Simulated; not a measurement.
**Ce(fmdH)3 (C3H9CeN6) (doublet): reading failed and doubtful runs**

4 inputs were typed for Ce(fmdH)3 (C3H9CeN6) (doublet). Each is run as it stands; the log then has to tell whether the result can be used.

Program: an electronic-structure code, Gaussian basis. Level of theory: the settings change from run to run. These are calculated values, not measurements.

2 further runs of the same task are left out: 2 set aside as unsound or not needed. Runs told in other sessions of the task aren't counted.

## Step 1: The relaxed structure

An earlier r2SCAN-D4/def2-SVP relaxation fixed the geometry. Ce takes a core potential in def2 sets; no spin-orbit term is included.

19 atoms, charge 0, spin multiplicity 2.

Atoms are counted from 1 here; the program's logs count them from 0.

Bond lengths: Ce1–N2 2.484 Å, Ce1–C3 2.875 Å, Ce1–N4 2.484 Å, Ce1–N8 2.485 Å, Ce1–C9 2.875 Å, Ce1–N10 2.483 Å, Ce1–N14 2.484 Å, Ce1–C15 2.875 Å, Ce1–N16 2.483 Å, N2–C3 1.326 Å, N2–H5 1.016 Å, C3–N4 1.327 Å, C3–H6 1.113 Å, N4–H7 1.015 Å, N8–C9 1.327 Å, N8–H11 1.015 Å, C9–N10 1.327 Å, C9–H12 1.112 Å and more. Angles: N2–Ce1–C3 27.4°, N2–Ce1–N4 54.9°, N2–Ce1–N8 102.4°, N2–Ce1–C9 109.6°, N2–Ce1–N10 112.0°, N2–Ce1–N14 102.1°, N2–Ce1–C15 124.0°, N2–Ce1–N16 141.7°, C3–Ce1–N4 27.4°, C3–Ce1–N8 124.4°, C3–Ce1–C9 120.4°, C3–Ce1–N10 109.2°, C3–Ce1–N14 109.1°, C3–Ce1–C15 119.8°, C3–Ce1–N16 123.9°, N4–Ce1–N8 142.1°, N4–Ce1–C9 124.4°, N4–Ce1–N10 102.1° and more.

Coordinates:

```xyz
19
C3H9CeN6
Ce   -0.0035    0.0003    0.0080
N     0.7941   -0.3645    2.3325
C     2.0356   -0.0039    2.0351
N     2.3267    0.3540    0.7913
H     0.6669   -0.6231    3.3062
H     2.8240   -0.0038    2.8200
H     3.2991    0.6132    0.6580
N    -2.3318    0.7924    0.3607
C    -2.0374    2.0326   -0.0066
N    -0.7908    2.3282   -0.3510
H    -3.3087    0.6605    0.6043
H    -2.8274    2.8156   -0.0271
H    -0.6612    3.2985   -0.6203
N    -0.3629   -2.3249   -0.7898
C     0.0028   -2.0279   -2.0299
N     0.3559   -0.7827   -2.3210
H    -0.6161   -3.3000   -0.6619
H     0.0130   -2.8142   -2.8168
H     0.6218   -0.6502   -3.2918
```

## Step 2: Try 1

The input, in.yaml:

```yaml
crystal:
  periodic: [false, false, false]
  atoms:
    - {symbol: Ce, position_ang: [0.025477, 0.028308, 0.014959]}
    - {symbol: N, position_ang: [0.837618, -0.368333, 2.307383]}
    - {symbol: C, position_ang: [2.059326, -0.005205, 2.054172]}
    - {symbol: N, position_ang: [2.313867, 0.338176, 0.870327]}
    - {symbol: H, position_ang: [0.629091, -0.556146, 3.277576]}
    - {symbol: H, position_ang: [2.828338, -0.011450, 2.788912]}
    - {symbol: H, position_ang: [3.294043, 0.649143, 0.629948]}
    - {symbol: N, position_ang: [-2.369662, 0.786885, 0.372483]}
    - {symbol: C, position_ang: [-2.062385, 2.034410, -0.032780]}
    - {symbol: N, position_ang: [-0.768181, 2.323371, -0.356107]}
    - {symbol: H, position_ang: [-3.318655, 0.720960, 0.641386]}
    - {symbol: H, position_ang: [-2.765509, 2.773448, -0.035382]}
    - {symbol: H, position_ang: [-0.642707, 3.284196, -0.617831]}
    - {symbol: N, position_ang: [-0.353284, -2.294724, -0.807264]}
    - {symbol: C, position_ang: [-0.024875, -1.955279, -2.019350]}
    - {symbol: N, position_ang: [0.348765, -0.777268, -2.305520]}
    - {symbol: H, position_ang: [-0.660894, -3.306736, -0.686071]}
    - {symbol: H, position_ang: [0.022159, -2.814119, -2.863656]}
    - {symbol: H, position_ang: [0.628601, -0.600900, -3.315684]}
basis:
  gaussian: {orbitals: def2-mTZVPP}
magnetization: {spin_polarized: true, initial_magnetization: 1}
hamiltonian: {xc: {name: B97}}
scf: {lower_state_search: light}
output: {forces: true}
```

Command:

```bash
$ dft run in.yaml --threads 4 --pin off --events-out ev --progress --plain --max-ram 6963MiB
```

What it wrote:

```text
Functional definition: B97
  name "B97"
  cite "Becke, J. Chem. Phys. 107, 8554 (1997) doi:10.1063/1.475007"
  parameter cx = 0.1943
  parameter cx0 = 0.8094
  parameter cx1 = 0.5073
  parameter cx2 = 0.7481
  parameter css0 = 0.1737
  parameter css1 = 2.3487
  parameter css2 = -2.4868
  parameter cos0 = 0.9454
  parameter cos1 = 0.7471
  parameter cos2 = -4.5961
  exchange = spin_sum(e_x_unif_s*poly(b97_u_x, cx0, cx1, cx2)) + cx*exact_x
  correlation = spin_sum(e_c_pw_same_spin*poly(b97_u_same, css0, css1, css2))
      + integral(e_c_pw_opposite_spin*poly(b97_u_opposite, cos0, cos1, cos2))
2796 factors; their error is unknown
mean field evaluation 1: about -25074.5846 eV, gradient 1.1e2 eV
mean field evaluation 2: about -22081.3031 eV, gradient 1.1e3 eV
mean field evaluation 4: about -23542.4285 eV, gradient 8.5e2 eV
mean field evaluation 8: about -25128.1240 eV, gradient 9.5e0 eV
mean field evaluation 16: about -25128.8699 eV, gradient 8.0e-2 eV
mean field evaluation 32: about -25128.8769 eV, gradient 6.8e-5 eV
mean field evaluation 64: about -25128.8760 eV, gradient 5.4e-2 eV
Error: SIGTERM received: run cancelled behind 80 evaluations of the mean field
```

It took 16 min on 4 threads of Arm Neoverse V1, shared host.

**Diagnosis.** The job was cancelled at its limit on wall time, after 80 evaluations of the mean field. What it printed up to there is unfinished. The size of the job: 19 atoms, 315 basis functions. Fix: restart with a longer limit. Its coordinates are also moved off the relaxed structure.

## Step 3: Try 2

The input, in.yaml:

```yaml
crystal:
  periodic: [false, false, false]
  atoms:
    - {symbol: Ce, position_ang: [-0.003495, 0.000316, 0.008015]}
    - {symbol: N, position_ang: [0.794124, -0.364473, 2.332454]}
    - {symbol: C, position_ang: [2.035561, -0.003939, 2.035121]}
    - {symbol: N, position_ang: [2.326718, 0.353959, 0.791320]}
    - {symbol: H, position_ang: [0.666883, -0.623141, 3.306187]}
    - {symbol: H, position_ang: [2.824036, -0.003758, 2.819991]}
    - {symbol: H, position_ang: [3.299139, 0.613204, 0.657976]}
    - {symbol: N, position_ang: [-2.331818, 0.792366, 0.360696]}
    - {symbol: C, position_ang: [-2.037423, 2.032644, -0.006603]}
    - {symbol: N, position_ang: [-0.790848, 2.328164, -0.350962]}
    - {symbol: H, position_ang: [-3.308669, 0.660473, 0.604326]}
    - {symbol: H, position_ang: [-2.827392, 2.815636, -0.027083]}
    - {symbol: H, position_ang: [-0.661231, 3.298458, -0.620261]}
    - {symbol: N, position_ang: [-0.362934, -2.324950, -0.789841]}
    - {symbol: C, position_ang: [0.002809, -2.027917, -2.029858]}
    - {symbol: N, position_ang: [0.355865, -0.782651, -2.320983]}
    - {symbol: H, position_ang: [-0.616090, -3.299981, -0.661908]}
    - {symbol: H, position_ang: [0.012972, -2.814187, -2.816822]}
    - {symbol: H, position_ang: [0.621821, -0.650212, -3.291755]}
basis:
  gaussian: {orbitals: def2-mTZVP}
magnetization: {spin_polarized: false, initial_magnetization: 3}
hamiltonian: {xc: {name: r2SCAN50}, dispersion: d4}
scf: {lower_state_search: light}
output: {forces: true}
```

Launched as before.

What it wrote:

```text
Functional definition: r2SCAN50
  name "r2SCAN50"
  cite "Bursch, Neugebauer, Ehlert & Grimme, J. Chem. Phys. 156, 134105 (2022) doi:10.1063/5.0086040"
  cite "Furness, Kaplan, Ning, Perdew & Sun, J. Phys. Chem. Lett. 11, 8208 (2020) doi:10.1021/acs.jpclett.0c02405"
  cite "Furness, Kaplan, Ning, Perdew & Sun, J. Phys. Chem. Lett. 11, 9248 (2020) doi:10.1021/acs.jpclett.0c03077"
  parent r2scan
  parameter a = 0.5
  parameter k0 = 0.174
  parameter k1 = 0.065
  parameter a1 = 4.9479
  exchange = (1 - a)*r2scan_x(k0 = k0, k1 = k1, a1 = a1) + a*exact_x
  correlation = r2scan_c
2468 factors; integrals over basis functions are off by at most 9.9e-4 eV
mean field evaluation 1: about -25079.9244 eV, gradient 1.3e2 eV
mean field evaluation 2: about -25079.9298 eV, gradient 1.3e2 eV
mean field evaluation 4: about -24949.6121 eV, gradient 3.6e2 eV
mean field evaluation 8: about -25115.6938 eV, gradient 3.4e0 eV
mean field evaluation 16: about -25115.9286 eV, gradient 2.0e0 eV
mean field evaluation 32: about -25117.7699 eV, gradient 4.2e-2 eV
mean field evaluation 64: about -25117.7713 eV, gradient 3.4e-8 eV
mean field evaluation 96: about -24812.6332 eV, gradient 2.2e2 eV
mean field evaluation 128: about -25117.7693 eV, gradient 5.1e-2 eV
mean field evaluation 160: about -25085.6969 eV, gradient 1.1e2 eV
Error: SIGTERM received: run cancelled behind 173 evaluations of the mean field
```

Run time: 16 min. Hardware: 4 threads of Arm Neoverse V1, shared host.

What is wrong: The job was cancelled at its limit on wall time, after 173 evaluations of the mean field. It gives no final result. The size of the job: 19 atoms, 267 basis functions. Remedy: restart with a longer limit. The input also asks for charge 0 and multiplicity 4, not those of the species named; set them back first.

## Step 4: Try 3

The input, in.yaml:

```yaml
crystal:
  periodic: [true, true, true]
  atoms:
    - {symbol: Ce, position_ang: [-0.018987, 0.062196, 0.049902]}
    - {symbol: N, position_ang: [0.732492, -0.403633, 2.347780]}
    - {symbol: C, position_ang: [2.051601, -0.032884, 2.004316]}
    - {symbol: N, position_ang: [2.366615, 0.366127, 0.763650]}
    - {symbol: H, position_ang: [0.619432, -0.582778, 3.369749]}
    - {symbol: H, position_ang: [2.870086, -0.034701, 2.805502]}
    - {symbol: H, position_ang: [3.292264, 0.635486, 0.656595]}
    - {symbol: N, position_ang: [-2.317419, 0.820792, 0.387361]}
    - {symbol: C, position_ang: [-2.005192, 2.047674, -0.066180]}
    - {symbol: N, position_ang: [-0.758452, 2.358498, -0.352875]}
    - {symbol: H, position_ang: [-3.341276, 0.708165, 0.647086]}
    - {symbol: H, position_ang: [-2.816441, 2.857133, -0.009893]}
    - {symbol: H, position_ang: [-0.653743, 3.261656, -0.595357]}
    - {symbol: N, position_ang: [-0.343036, -2.319186, -0.779027]}
    - {symbol: C, position_ang: [-0.067756, -2.044035, -2.013844]}
    - {symbol: N, position_ang: [0.295999, -0.772561, -2.304196]}
    - {symbol: H, position_ang: [-0.629761, -3.234012, -0.670014]}
    - {symbol: H, position_ang: [0.036523, -2.786855, -2.821898]}
    - {symbol: H, position_ang: [0.611962, -0.617217, -3.261547]}
basis:
  gaussian: {orbitals: def2-mTZVPP}
total_charge: 1
hamiltonian: {xc: {name: PBE-QIDH}}
scf: {omitted_lower_state_checks: [starts]}
output: {forces: true}
```

Same command.

What it wrote:

```text
Error: YAML parse error: error: line 2 column 3: crystal: missing field `lattice` (a structure is typed as `lattice` and `atoms`, a molecule's as `atoms` in Å alone, or read from a run's directory, `checkpoint`)
 --> <input>:2:3
  |
1 | crystal:
2 |   periodic: [true, true, true]
  |   ^ crystal: missing field `lattice` (a structure is typed as `lattice` and `atoms`, a molecule's as `atoms` in Å alone, or read from a run's directory, `checkpoint`)
3 |   atoms:
4 |     - {symbol: Ce, position_ang: [-0.018987, 0.062196, 0.049902]}
  |
```

Wall time 0.05 s (4 threads of Arm Neoverse V1, shared host).

**Diagnosis.** The program refused the input. The molecule is marked periodic without a cell. It also asks for charge 1 and multiplicity 1, another species or state than the molecule above. Its coordinates are also moved off the relaxed structure (shortest distance 0.94 Å, against 1.02 Å), and have to be restored too. Fix: set periodic to false, or give a lattice, and set charge and spin to those of the species named.

## Step 5: Try 4

The input, in.yaml:

```yaml
crystal:
  periodic: [false, false, false]
  atoms:
    - {symbol: Ce, position_ang: [-0.003495, 0.000316, 0.008015]}
    - {symbol: N, position_ang: [0.794124, -0.364473, 2.332454]}
    - {symbol: C, position_ang: [2.035561, -0.003939, 2.035121]}
    - {symbol: N, position_ang: [2.326718, 0.353959, 0.791320]}
    - {symbol: H, position_ang: [0.666883, -0.623141, 3.306187]}
    - {symbol: H, position_ang: [2.824036, -0.003758, 2.819991]}
    - {symbol: H, position_ang: [3.299139, 0.613204, 0.657976]}
    - {symbol: N, position_ang: [-2.331818, 0.792366, 0.360696]}
    - {symbol: C, position_ang: [-2.037423, 2.032644, -0.006603]}
    - {symbol: N, position_ang: [-0.790848, 2.328164, -0.350962]}
    - {symbol: H, position_ang: [-3.308669, 0.660473, 0.604326]}
    - {symbol: H, position_ang: [-2.827392, 2.815636, -0.027083]}
    - {symbol: H, position_ang: [-0.661231, 3.298458, -0.620261]}
    - {symbol: N, position_ang: [-0.362934, -2.324950, -0.789841]}
    - {symbol: C, position_ang: [0.002809, -2.027917, -2.029858]}
    - {symbol: N, position_ang: [0.355865, -0.782651, -2.320983]}
    - {symbol: H, position_ang: [-0.616090, -3.299981, -0.661908]}
    - {symbol: H, position_ang: [0.012972, -2.814187, -2.816822]}
    - {symbol: H, position_ang: [0.621821, -0.650212, -3.291755]}
basis:
  gaussian: {orbitals: def2-mTZVPP, fitting: {mean_field: def2-universal-jkfit}}
total_charge: 1
hamiltonian: {xc: {name: PBE1PBE}, pseudopotentials: {relativity: scalar}}
scf: {omitted_lower_state_checks: [starts]}
output: {forces: true}
```

Same command.

What it wrote:

```text
Error: YAML parse error: error: line 26 column 19: hamiltonian.xc: no functional is named "PBE1PBE"; the names, which are not case-sensitive, are SVWN5, SPW92, PBE, PBE0, PBEsol, revPBE, revPBE0, RPBE, rPW86-PBE, HSE06, wPBEh, LC-wPBE, HISS, HF, BLYP, B3LYP, B3LYP5, BHLYP, CAM-B3LYP, r2SCAN, r2SCANh, r2SCAN0, r2SCAN50, B97, wB97, wB97X, wB97X-V, B97M-V, wB97M-V, B2PLYP, B2GP-PLYP, PBE0-DH, PBE-QIDH
  --> <input>:26:19
   |
24 |   gaussian: {orbitals: def2-mTZVPP, fitting: {mean_field: def2-universal-jkfit}}
25 | total_charge: 1
26 | hamiltonian: {xc: {name: PBE1PBE}, pseudopotentials: {relativity: scalar}}
   |                   ^ hamiltonian.xc: no functional is named "PBE1PBE"; the names, which are not case-sensitive, are SVWN5, SPW92, PBE, PBE0, PBEsol, revPBE, revPBE0, RPBE, rPW86-PBE, HSE06, wPBEh, LC-wPBE, HISS, HF, BLYP, B3LYP, B3LYP5, BHLYP, CAM-B3LYP, r2SCAN, r2SCANh, r2SCAN0, r2SCAN50, B97, wB97, wB97X, wB97X-V, B97M-V, wB97M-V, B2PLYP, B2GP-PLYP, PBE0-DH, PBE-QIDH
27 | scf: {omitted_lower_state_checks: [starts]}
28 | output: {forces: true}
   |
```

Wall time 0.05 s (4 threads of Arm Neoverse V1, shared host).

What is wrong: The program refused the input. The method's name isn't one that the program takes here. It also asks for charge 1 and multiplicity 1, another species or state than the molecule above. Fix: name a functional that the program knows, and set charge and spin to those of the species named.

## Step 6: Summary

```
try                 level    ended                                                    cause    time
  1       B97/def2-mTZVPP  timeout                                           the time limit  16 min
  2   r2SCAN50/def2-mTZVP  timeout                                           the time limit  16 min
  3  PBE-QIDH/def2-mTZVPP  refused           the molecule is marked periodic without a cell  0.05 s
  4   PBE1PBE/def2-mTZVPP  refused  the method's name isn't one that the program takes here  0.05 s
```

In words: 2 timeout, 2 refused. A refusal costs next to no computing time.
